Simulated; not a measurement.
# Ti2O: the cost of one run

Computed with an electronic-structure code (DFT PBE+U+D3(BJ), scalar-relativistic, plane waves, PAW, unless a step's input says otherwise).

## 1. The structure to begin with

It takes space group P-3m1 (No. 164, trigonal). The conventional cell has a = 2.919 Å, b = 2.919 Å, c = 4.713 Å, α = 90.00°, β = 90.00°, γ = 120.00°. Ti (site symmetry 3m) is surrounded by 3 O at 2.14 Å. O (site symmetry -3m) has 6 Ti at 2.14 Å as nearest neighbours.

As a file:

```cif
data_structure
_symmetry_space_group_name_H-M 'P-3m1'
_symmetry_Int_Tables_number 164
_cell_length_a 2.9194
_cell_length_b 2.9194
_cell_length_c 4.7130
_cell_angle_alpha 90.000
_cell_angle_beta 90.000
_cell_angle_gamma 120.000
_cell_volume 34.79
loop_
_atom_site_label
_atom_site_type_symbol
_atom_site_symmetry_multiplicity
_atom_site_Wyckoff_symbol
_atom_site_fract_x
_atom_site_fract_y
_atom_site_fract_z
_atom_site_occupancy
Ti1 Ti 2 d 0.66667 0.33333 0.27874 1
O1 O 1 a 0.00000 0.00000 0.00000 1
```

Source of the structure: the Crystallography Open Database.

(A quick probe on a coarse mesh, which set the mesh and smearing, is not shown.)

## 3. Rough relaxation on the coarse mesh

Contents of input.yaml:

```yaml
crystal:
  lattice:
    - [2.9194, 0.0, 0.0]
    - [-1.4597, 2.5282745638, 0.0]
    - [0.0, 0.0, 4.713]
  atoms:
    - { symbol: Ti, position: [0.6666666667, 0.3333333333, 0.27874] }
    - { symbol: Ti, position: [0.3333333333, 0.6666666667, 0.72126] }
    - { symbol: O, position: [0.0, 0.0, 0.0] }
basis:
  ecutwfc: 420
kpoints:
  mp_grid: { grid: [6, 6, 4] }
hamiltonian:
  xc: pbe
  dispersion: d3bj
  hubbard: { sites: [{ species: Ti, l: d, u_eff: 4.0 }] }
scf:
  occupations: { method: gaussian, width: 0.1 }
output:
  forces: true
  stress: true
  eigenvalues: true
relax:
  adjacent_minimum: "off"
  f_tol: 0.05
  max_steps: 70
  cell: { stress_tol: 0.5 }
```

Launch:

```console
$ dft run input.yaml --threads 2 --pin off --max-ram 5120MiB --backend cpu --events-out ev --progress --plain --runs-dir out
```

Q: Estimate wall time and peak memory on 2 threads of Arm Neoverse V1, shared host.

About 5.7 s, with a peak of 0.32 GiB.
